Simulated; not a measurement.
**Zr3Ag: response to strain**

Aim: deform Zr3Ag (equal xx and yy strain of +2 %) and compute stress, forces and field gradients with LAPW, PAW and all-electron datasets made for the crystal.

Program: an electronic-structure code. Level of theory: DFT LDA, scalar-relativistic. These are calculated values, not measurements.

## 1. The system as given

It takes space group P4/mmm (No. 123, tetragonal). The conventional cell has a = 4.566 Å, b = 4.566 Å, c = 3.986 Å, α = 90.00°, β = 90.00°, γ = 90.00°. Zr (site symmetry 4/mmm) is surrounded by 8 Zr at 3.03 Å and 4 Ag at 3.23 Å. Around Zr (site symmetry mmm) lie 8 Zr at 3.03 to 3.23 Å and 4 Ag at 3.03 Å. Ag (site symmetry 4/mmm) is surrounded by 12 Zr at 3.03 to 3.23 Å.

As a file:

```cif
data_structure
_symmetry_space_group_name_H-M 'P4/mmm'
_symmetry_Int_Tables_number 123
_cell_length_a 4.5660
_cell_length_b 4.5660
_cell_length_c 3.9860
_cell_angle_alpha 90.000
_cell_angle_beta 90.000
_cell_angle_gamma 90.000
_cell_volume 83.10
loop_
_atom_site_label
_atom_site_type_symbol
_atom_site_symmetry_multiplicity
_atom_site_Wyckoff_symbol
_atom_site_fract_x
_atom_site_fract_y
_atom_site_fract_z
_atom_site_occupancy
Zr1 Zr 1 c 0.50000 0.50000 0.00000 1
Zr2 Zr 2 e 0.00000 0.50000 0.50000 1
Ag1 Ag 1 a 0.00000 0.00000 0.00000 1
```

The file gives the conventional cell by its symmetry; the runs use the cell typed in the input.

Atoms are numbered in the order of the input: Zr1, Zr2, Zr3, Ag4.

## 2. The deformed structure

Space group P4/mmm before, P4/mmm after.

## 3. All-electron LAPW

input.yaml reads:

```yaml
crystal:
  lattice:
    - [4.65732, 0.0, 0.0]
    - [0.0, 4.65732, 0.0]
    - [0.0, 0.0, 3.986]
  atoms:
    - { symbol: Zr, position: [0.5, 0.5, 0.0] }
    - { symbol: Zr, position: [0.0, 0.5, 0.5] }
    - { symbol: Zr, position: [0.5, 0.0, 0.5] }
    - { symbol: Ag, position: [0.0, 0.0, 0.0] }
kpoints:
  mp_grid: { grid: [7, 7, 8] }
  band_path:
    path:
      - [0.0, 0.0, 0.0]
      - [0.0, 0.5, 0.0]
      - [0.5, 0.5, 0.0]
      - [0.0, 0.0, 0.0]
      - [0.0, 0.0, 0.5]
      - [0.0, 0.5, 0.5]
      - [0.5, 0.5, 0.5]
      - [0.0, 0.0, 0.5]
      - [0.0, 0.5, 0.0]
    npoints: 5
scf:
  occupations: { method: fermi_dirac, width: 0.05 }
hamiltonian:
  xc: lda
  pseudopotentials: { kind: all_electron, lapw: { basis_error: 0.001 } }
output:
  forces: true
  stress: true
  eigenvalues: true
```

Command:

```bash
$ dft run input.yaml --threads 1 --pin off --max-ram 4096MiB --backend cpu --events-out ev --progress --plain --runs-dir out
```

The log of the run, shortened:

```text
LAPW: plane waves up to 7.172 Å⁻¹, error target 1.0e-3 eV per atom; small_component_spin mean_spin; Zr in spheres of 1.488 Å, 28 of its electrons in bands, Dirac shells []; Ag in spheres of 1.577 Å, 19 of its electrons in bands, Dirac shells []
[...]
Pseudopotentials: kind: all_electron
Pseudopotential: Zr, LAPW, valence charge 28, Koelling and Harmon's equation, gaussian nucleus
Pseudopotential: Ag, LAPW, valence charge 19, Koelling and Harmon's equation, gaussian nucleus
Functional definition: SPW92
[...]
Crystal: 4 atoms, lattice volume = 86.459 Å³
Basis set: ecut = 195.9686909216842 eV, 537 PW (Γ), exchange–correlation at level 2
Bands: 62, of which v1, the nominal top of the filled ones, is band 52 counted from 1 (51 counted from 0)
Symmetry: 16 space group operations
Space group: P4/mmm (ITA 123), of the structure as read, at distance tolerance 4.4e-5 Å
k-points: 50 of 392
[...]
SCF iter   1: F=—  HF=-437988.869024 eV  |F-HF|=—  |Δ(HF+E_count)|=         —  Δρ=4.10e-2  dr2=5.27e0  ethr=5.11e-3  ⟨swp⟩=2.0  Hψ=19450  notcnv=0
[...]
the basis was enlarged: its passes take 609.1 KiB over the memory plan, 1 of 1 planned eigensolver slots
[...]
SCF iter  12: F=-437986.500962 eV  HF=-437986.500962 eV  |F-HF|=1.45e-8  |Δ(HF+E_count)|=   8.65e-8  Δρ=3.45e-6  dr2=1.86e-8  ethr=3.47e-10  ⟨swp⟩=2.0  Hψ=9429  notcnv=0
[...]
NSCF: frozen V_eff on 41 k-points
SCF converged after 12 iterations
Free energy (F): -437986.500962 eV
[...]
E sigma→0 (E₀):  -437986.475598 eV
Entropy (-TS):   -0.050728 eV (-12.682 meV/atom)
Fermi energy:    15.997004 eV
[...]
--- Forces (eV/Å), atoms counted from 1 ---
  atom   1  Zr     0.00000000    -0.00000000    -0.00000000
  atom   2  Zr    -0.00000000     0.00000000     0.00000000
  atom   3  Zr     0.00000000    -0.00000000    -0.00000000
  atom   4  Ag    -0.00000000     0.00000000     0.00000000
[...]
--- Stress (GPa, compression-positive) ---
       -8.976319      -0.000000      -0.000000
       -0.000000      -8.976319      -0.000000
       -0.000000      -0.000000      -7.272782
  P = ⅓ Tr σ = -8.4085 GPa (-84.085 kbar)
--- Band table (eV; the first three rows and the last of 50) ---
[...]
```

It took 82 s on 1 thread of Arm Neoverse V2, shared host; peak memory 0.6 GiB.

In short: pressure -8.41 GPa; no gap.

## 4. PAW with frozen cores

input.yaml reads:

```yaml
crystal:
  lattice:
    - [4.65732, 0.0, 0.0]
    - [0.0, 4.65732, 0.0]
    - [0.0, 0.0, 3.986]
  atoms:
    - { symbol: Zr, position: [0.5, 0.5, 0.0] }
    - { symbol: Zr, position: [0.0, 0.5, 0.5] }
    - { symbol: Zr, position: [0.5, 0.0, 0.5] }
    - { symbol: Ag, position: [0.0, 0.0, 0.0] }
kpoints:
  mp_grid: { grid: [7, 7, 8] }
scf:
  occupations: { method: fermi_dirac, width: 0.05 }
hamiltonian:
  xc: lda
  pseudopotentials: { kind: paw }
output:
  forces: true
  stress: true
  eigenvalues: true
  efg: { contact_densities: true }
```

Command:

```bash
$ dft run input.yaml --threads 1 --pin off --max-ram 4096MiB --backend cpu --events-out ev --progress --plain --runs-dir out
```

The log of the run, shortened:

```text
Zr, Ag: output.efg is read without spin–orbit coupling, which moves field gradients at and beside such atoms by some per cent and up to a factor of two; PAW files take it under magnetization.noncollinear and magnetization.spin_orbit
[...]
Pseudopotentials: kind: paw
Pseudopotential: Zr, paw, valence charge 12, recommended cutoff 420 eV (normal)
Pseudopotential: Ag, paw, valence charge 19, recommended cutoff 420 eV (normal)
[... 1 set-up line as earlier in the session ...]
[...]
Crystal: 4 atoms, lattice volume = 86.459 Å³
Basis set: ecut = 420 eV, 1693 PW (Γ)
Bands: 33, of which v1, the nominal top of the filled ones, is band 28 counted from 1 (27 counted from 0)
[... 2 set-up lines as earlier in the session ...]
k-points: 50 of 392
[...]
--- Stress (GPa, compression-positive) ---
       -8.985654       0.000000      -0.000000
        0.000000      -8.985654       0.000000
       -0.000000      -0.000000      -7.286009
  P = ⅓ Tr σ = -8.4191 GPa (-84.191 kbar)
--- PAW observables at the nuclei: V_zz in 10²¹ V/m², potentials from the cell's mean, atoms counted from 1 ---
  atom   1  Zr V_zz =    -2.918210   η = 0.0000   by run symmetry: allowed
            electrostatic potential = -5929.343581 V   contact ρ = 488393.050155 e/Å³
  atom   2  Zr V_zz =    +1.987306   η = 0.5479   by run symmetry: allowed
            electrostatic potential = -5929.004480 V   contact ρ = 488388.477430 e/Å³
  atom   3  Zr V_zz =    +1.987306   η = 0.5479   by run symmetry: allowed
            electrostatic potential = -5929.004480 V   contact ρ = 488388.477430 e/Å³
  atom   4  Ag V_zz =    +2.176292   η = 0.0000   by run symmetry: allowed
            electrostatic potential = -7480.124066 V   contact ρ = 944590.645284 e/Å³
--- Band table (eV; the first three rows and the last of 50) ---
[...]
```

Wall time 8 s (1 thread of Arm Neoverse V2, shared host); peak memory 0.45 GiB.

In short: pressure -8.42 GPa; no gap; Vzz Zr1 -2.92 (η = 0.00), Zr2 1.99 (η = 0.55), Ag4 2.18 (η = 0.00) (10²¹ V/m²).

## 5. Datasets made for this crystal

input.yaml: that of step 4 with these lines changed.

```diff
@@ -16,3 +16,3 @@
   xc: lda
-  pseudopotentials: { kind: paw }
+  pseudopotentials: { kind: all_electron, datasets: crystal }
 output:
```

Command:

```bash
$ dft run input.yaml --threads 1 --pin off --max-ram 4096MiB --backend cpu --events-out ev --progress --plain --runs-dir out
```

The log of the run, shortened:

```text
[...]
band count auto-derived: 41 (N_el = 55.0; filled up to band 28; 33 by the electrons, moments and atoms)
Zr, Ag: output.efg is read without spin–orbit coupling, which moves field gradients at and beside such atoms by some per cent and up to a factor of two; PAW files take it under magnetization.noncollinear and magnetization.spin_orbit
[...]
[... 1 set-up line as earlier in the session ...]
Pseudopotential: Zr, paw, valence charge 12, recommended cutoff 240 eV (normal), Koelling and Harmon's equation, gaussian nucleus
Pseudopotential: Ag, paw, valence charge 19, recommended cutoff 240 eV (normal), Koelling and Harmon's equation, gaussian nucleus
[... 1 set-up line as earlier in the session ...]
[...]
Crystal: 4 atoms, lattice volume = 86.459 Å³
Basis set: ecut = 240 eV, 719 PW (Γ)
Bands: 41, of which v1, the nominal top of the filled ones, is band 28 counted from 1 (27 counted from 0)
[...]
--- Stress (GPa, compression-positive) ---
       -8.976869      -0.000000      -0.000000
       -0.000000      -8.976869      -0.000000
       -0.000000      -0.000000      -7.274069
  P = ⅓ Tr σ = -8.4093 GPa (-84.093 kbar)
--- PAW observables at the nuclei: V_zz in 10²¹ V/m², potentials from the cell's mean, atoms counted from 1 ---
  atom   1  Zr V_zz =    -2.980486   η = 0.0000   by run symmetry: allowed
            electrostatic potential = -5925.263923 V   contact ρ = 488449.899873 e/Å³
  atom   2  Zr V_zz =    +1.927708   η = 0.5876   by run symmetry: allowed
            electrostatic potential = -5924.935808 V   contact ρ = 488445.327081 e/Å³
  atom   3  Zr V_zz =    +1.927708   η = 0.5876   by run symmetry: allowed
            electrostatic potential = -5924.935808 V   contact ρ = 488445.327079 e/Å³
  atom   4  Ag V_zz =    +2.196486   η = 0.0000   by run symmetry: allowed
            electrostatic potential = -7476.057866 V   contact ρ = 944571.529934 e/Å³
--- Band table (eV; the first three rows and the last of 50) ---
[...]
```

Wall time 26 s (1 thread of Arm Neoverse V2, shared host); peak memory 0.71 GiB.

This run gives: pressure -8.41 GPa; no gap; Vzz Zr1 -2.98 (η = 0.00), Zr2 1.93 (η = 0.59), Ag4 2.20 (η = 0.00) (10²¹ V/m²).

## 6. Side by side

Stress (GPa, compression positive):

```tsv
method	xx	yy	zz	yz	xz	xy
LAPW	-8.98	-8.98	-7.27	0.00	0.00	0.00
PAW	-8.99	-8.99	-7.29	0.00	0.00	0.00
crystal datasets	-8.98	-8.98	-7.27	0.00	0.00	0.00
```

```
          method  pressure (GPa)  Vzz Zr1 (10²¹ V/m²)  Vzz Zr2 (10²¹ V/m²)  Vzz Ag4 (10²¹ V/m²)  SCF cycles, by the record's count
            LAPW           -8.41                    –                    –                    –                                 12
             PAW           -8.42                -2.92                 1.99                 2.18                                  7
crystal datasets           -8.41                -2.98                 1.93                 2.20                                 11
```

## 7. Outcome

| quantity | value |
| --- | --- |
| pressure | LAPW -8.41, PAW -8.42, crystal datasets -8.41 GPa |
| largest shear or deviatoric stress (LAPW) | 1.14 GPa |

The largest part of the stress beyond the pressure is 1.14 GPa in size, in the zz component; the atoms are carried along and not relaxed. No run of the undeformed cell stands beside it, so pressure and stress hold what the given cell had before the change, as far as its symmetry allows. PAW: stress within 0.02 GPa of LAPW. Crystal datasets: stress within 0.01 GPa of LAPW.
